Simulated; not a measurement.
# YI: convergence with xc grid

Crystal: YI.

```
CELL_PARAMETERS angstrom
3.95597 0.00000 0.00000
-1.97799 3.42597 0.00000
0.00000 0.00000 11.07948
ATOMIC_POSITIONS crystal
I 0.65829 0.32964 0.17844
I 0.31891 0.64957 0.81856
Y 0.33348 0.66073 0.37477
Y 0.66371 0.33526 0.62036
```

The cell comes from a database or a generator and needn't be the stable form of this composition.

The cell isn't the ideal one: atoms moved at random, drawn with an rms of 0.05 Å.

```yaml
Program: an electronic-structure code
Task: convergence study
Functional: LDA
Potentials_or_basis: built-in PAW
Cutoff: "420 eV (not typed: the program's choice for these potentials)"
k_mesh: 6 × 6 × 2
Occupations: fermi-dirac, width 0.05 eV
Spin: no spin polarisation
```

These are the settings of the first run; the series varies xc grid, with any setting tied to it.

Hardware: 2 threads of Arm Neoverse V2, with other jobs on the host.

| xc grid | energy less the tightest run, at zero smearing (meV/atom) | SCF cycles | CPU time (s) | peak memory (GiB) |
| --- | --- | --- | --- | --- |
| 1 | 0.00 | 8 | 15 | 0.43 |
| 2 | 0.00 | 8 | 15 | 0.43 |
| 3 | 0.00 | 8 | 15 | 0.44 |
| 4 | 0.00 | 8 | 16 | 0.45 |
| 5 | 0.00 | 8 | 16 | 0.48 |

Against the tightest run, the energy stays within 1 meV/atom from 1 on. The tightest run that finished is the yardstick and may itself not be fully converged.

 The run has no spin-orbit coupling, so splittings on I are missing.
